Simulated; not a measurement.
# C10H12O2Ti: single points with varied inputs, part 2 of 2

Gaussian basis; the settings change from run to run. The steps go on from the part before.

## Step 8: PBE-QIDH/def2-mTZVP

in.yaml

```yaml
crystal:
  periodic: [false, false, false]
  atoms:
    - {symbol: O, position_ang: [0.088935, -1.096678, -1.900585]}
    - {symbol: Ti, position_ang: [0.117955, -0.403200, -0.155012]}
    - {symbol: O, position_ang: [0.790589, -1.907827, 0.746373]}
    - {symbol: C, position_ang: [-1.464391, -0.704120, 1.640175]}
    - {symbol: C, position_ang: [-1.530146, 0.641165, 1.253847]}
    - {symbol: C, position_ang: [-2.009073, 0.691212, -0.077213]}
    - {symbol: C, position_ang: [-2.273238, -0.629085, -0.486753]}
    - {symbol: C, position_ang: [-1.921855, -1.492789, 0.560937]}
    - {symbol: C, position_ang: [1.410529, 1.340832, 0.853471]}
    - {symbol: C, position_ang: [0.784274, 1.905962, -0.283360]}
    - {symbol: C, position_ang: [1.301754, 1.273961, -1.421761]}
    - {symbol: C, position_ang: [2.264498, 0.330126, -0.999587]}
    - {symbol: C, position_ang: [2.341448, 0.387992, 0.399807]}
    - {symbol: H, position_ang: [-0.531478, -1.817551, -2.026152]}
    - {symbol: H, position_ang: [1.689550, -2.139852, 0.504670]}
    - {symbol: H, position_ang: [-1.069785, -1.082200, 2.569910]}
    - {symbol: H, position_ang: [-1.248429, 1.490005, 1.856861]}
    - {symbol: H, position_ang: [-2.163109, 1.579085, -0.670780]}
    - {symbol: H, position_ang: [-2.630543, -0.916969, -1.463581]}
    - {symbol: H, position_ang: [-1.932264, -2.571087, 0.534296]}
    - {symbol: H, position_ang: [1.225238, 1.601397, 1.884064]}
    - {symbol: H, position_ang: [0.028392, 2.675432, -0.271989]}
    - {symbol: H, position_ang: [0.976884, 1.425977, -2.438813]}
    - {symbol: H, position_ang: [2.793661, -0.354703, -1.643478]}
    - {symbol: H, position_ang: [2.960594, -0.227097, 1.034674]}
basis:
  gaussian: {orbitals: def2-mTZVP}
hamiltonian: {xc: {name: PBE-QIDH}}
output: {forces: true}
```

Run with:

```
> dft run in.yaml --threads 11 --pin off --events-out ev --progress --plain --max-ram 174080MiB --backend cuda --devices 0, --max-vram 75GiB
```

Standard output, shortened:

```text
Functional definition: PBE-QIDH
  name "PBE-QIDH"
  cite "Brémond, Sancho-García, Pérez-Jiménez & Adamo, J. Chem. Phys. 141, 031101 (2014) doi:10.1063/1.4890314"
  cite "Perdew, Burke & Ernzerhof, Phys. Rev. Lett. 77, 3865 (1996) doi:10.1103/PhysRevLett.77.3865"
[...]
2943 factors; integrals over basis functions are off by at most 1.3e-3 eV
[...]
mean field -37727.82357664 eV, -1386.4719436041 hartree, gradient 3.6e-6 eV, S^2 0.000000; 0 other end points of the search recorded, 0 dependent functions left out
17 core orbitals not correlated: weight in the atoms' cores, before any rotation towards them, 1.000 or more for the frozen orbitals, at most 0.000 for the correlated occupied ones
reference -37727.82359456 eV, -1386.4719442627 hartree; 38, 38 occupied and 252, 252 virtual orbitals, 2943 factors
second order -67.71442595 eV of doubles, -0.00000000 eV of singles
[...]
Atom 15 at    -1.069785    -1.082200     2.569910 Å, force    -0.038139     0.038910    -0.105938 eV/Å
Atom 16 at    -1.248429     1.490005     1.856861 Å, force    -0.037675    -0.093066    -0.065174 eV/Å
Atom 17 at    -2.163109     1.579085    -0.670780 Å, force     0.011589    -0.101220     0.062900 eV/Å
Atom 18 at    -2.630543    -0.916969    -1.463581 Å, force     0.052160     0.034059     0.106780 eV/Å
Atom 19 at    -1.932264    -2.571087     0.534296 Å, force     0.006477     0.119443     0.003074 eV/Å
Atom 20 at     1.225238     1.601397     1.884064 Å, force     0.027401    -0.030290    -0.112943 eV/Å
Atom 21 at     0.028392     2.675432    -0.271989 Å, force     0.088270    -0.080678    -0.000765 eV/Å
Atom 22 at     0.976884     1.425977    -2.438813 Å, force     0.032446    -0.023727     0.112621 eV/Å
Atom 23 at     2.793661    -0.354703    -1.643478 Å, force    -0.063281     0.073529     0.070103 eV/Å
Atom 24 at     2.960594    -0.227097     1.034674 Å, force    -0.080349     0.062481    -0.070432 eV/Å
Dipole moment:    -0.070817     0.240870     0.092344 e Å
```

It took 6 s on 1 × H100 with 11 threads of AMD EPYC 7R13, shared host; peak host memory 2.4 GiB.

Largest force 0.397 eV/Å, dipole 1.28 D.

## Step 9: RPA/def2-mTZVPP

Set apart from the defaults: charge +1, multiplicity 2, atoms shaken by 0.08 Å, a grid of angular degree 11, correlated electrons set to all.

in.yaml

```yaml
crystal:
  periodic: [false, false, false]
  atoms:
    - {symbol: O, position_ang: [0.111471, -1.028809, -1.880706]}
    - {symbol: Ti, position_ang: [0.174069, -0.486080, -0.310946]}
    - {symbol: O, position_ang: [0.885111, -2.033569, 0.670016]}
    - {symbol: C, position_ang: [-1.647698, -0.792441, 1.536671]}
    - {symbol: C, position_ang: [-1.572287, 0.743076, 1.349535]}
    - {symbol: C, position_ang: [-2.132287, 0.623959, -0.090215]}
    - {symbol: C, position_ang: [-2.153194, -0.678365, -0.425154]}
    - {symbol: C, position_ang: [-1.927812, -1.429616, 0.553564]}
    - {symbol: C, position_ang: [1.335305, 1.189033, 0.844300]}
    - {symbol: C, position_ang: [0.805484, 1.823489, -0.420431]}
    - {symbol: C, position_ang: [1.368545, 1.209623, -1.448019]}
    - {symbol: C, position_ang: [2.190666, 0.312419, -0.875222]}
    - {symbol: C, position_ang: [2.459655, 0.402610, 0.475452]}
    - {symbol: H, position_ang: [-0.542567, -1.741998, -2.003534]}
    - {symbol: H, position_ang: [1.566224, -2.195424, 0.457258]}
    - {symbol: H, position_ang: [-1.088386, -1.000444, 2.590083]}
    - {symbol: H, position_ang: [-1.160084, 1.427256, 1.788445]}
    - {symbol: H, position_ang: [-2.143501, 1.559375, -0.696347]}
    - {symbol: H, position_ang: [-2.568647, -0.814284, -1.391694]}
    - {symbol: H, position_ang: [-1.963235, -2.612669, 0.490168]}
    - {symbol: H, position_ang: [1.121509, 1.517690, 1.873106]}
    - {symbol: H, position_ang: [0.062300, 2.560493, -0.383495]}
    - {symbol: H, position_ang: [1.004357, 1.586239, -2.408012]}
    - {symbol: H, position_ang: [2.783308, -0.511850, -1.665005]}
    - {symbol: H, position_ang: [3.078309, -0.272719, 0.873873]}
basis:
  gaussian: {orbitals: def2-mTZVPP, final_grid: {core_spheres: 5, valence_spheres: 4, degree: 11}}
total_charge: 1
magnetization: {spin_polarized: true, initial_magnetization: 1}
hamiltonian: {xc: {name: HF}}
correlation: {method: rpa, electrons: all}
```

The command is unchanged.

Standard output:

```text
Functional definition: HF
  name "HF"
  cite "Fock, Z. Phys. 61, 126 (1930) doi:10.1007/BF01340294"
  parent pbe
  exchange = exact_x
  correlation = 0
3090 factors; integrals over basis functions are off by at most 1.3e-3 eV
mean field evaluation 1: about -37624.8747 eV, gradient 6.7e1 eV
mean field evaluation 2: about -37624.8899 eV, gradient 6.7e1 eV
mean field evaluation 4: about -37642.4450 eV, gradient 1.6e1 eV
mean field evaluation 8: about -37643.9368 eV, gradient 9.3e-1 eV
mean field evaluation 16: about -37644.0185 eV, gradient 1.9e-1 eV
mean field evaluation 32: about -37643.5605 eV, gradient 3.7e0 eV
mean field evaluation 64: about -37643.9271 eV, gradient 1.0e0 eV
mean field evaluation 96: about -37644.0376 eV, gradient 2.2e-2 eV
mean field -37644.03762300 eV, -1383.3928666000 hartree, gradient 2.1e-6 eV, S^2 0.895284; 11 other end points of the search recorded, 0 dependent functions left out
reference -37644.03762300 eV, -1383.3928666000 hartree; 55, 54 occupied and 276, 277 virtual orbitals, 3090 factors
Total energy: -37718.47403103 eV, -1386.1283541404 hartree
```

Run time: 9 s. Hardware: 1 × H100 with 11 threads of AMD EPYC 7R13, shared host; peak host memory 1.9 GiB.

⟨S²⟩ 0.895. The spin excess of 0.15 shows a contaminated determinant.

## Step 10: All runs side by side

```
              level  charge  multiplicity  geometry  functions  energy (eV)  time
   PBE/x2c-TZVPPall       1             2    shaken        604   -37876.841  12 s
 wB97M-V/cc-pVTZ-DK       0             1   relaxed        596   -37901.722  16 s
 B2PLYP/aug-pcseg-2       0             3   relaxed        909   -37764.049  90 s
   B97M-V/def2-SVPD       0             1   relaxed        376   -37759.090  20 s
   revPBE0/def2-SVP       0             1   relaxed        259   -37756.665  17 s
 wPBEh/ANO-RCC-VTZP       0             1    shaken        587   -37874.222  17 s
PBE-QIDH/def2-mTZVP       0             1   relaxed        307   -37750.395   6 s
    RPA/def2-mTZVPP       1             2    shaken        331   -37718.474   9 s
```

## Step 11: Summary of results

What follows sums up all 2 parts.

```
                                         quantity                     value
                                             runs                         8
                                         quickest  PBE-QIDH/def2-mTZVP, 6 s
                                          slowest  B2PLYP/aug-pcseg-2, 90 s
spread of total energies, same state and geometry                  151.3 eV
                  dipole, same state and geometry            0.91 to 1.28 D
```

In words: B2PLYP/aug-pcseg-2 took 15 times as long as PBE-QIDH/def2-mTZVP. The jobs differ in tasks and options as well as level. Total energies at one charge and spin differ by 151 eV between levels, so only differences within one level mean anything. Some of these runs are scalar-relativistic and others not, which shifts the totals of all-electron atoms past neon by eV; core potentials, where a basis has them, take the core out of the total altogether. At the PBE0-D4/def2-TZVP geometry and in the same state, runs without warnings or point charges leave forces up to 0.40 eV/Å (PBE-QIDH/def2-mTZVP), against 26.3 eV/Å where the atoms were moved. At that geometry and state the dipole changes by 40 % between the lowest and highest value.
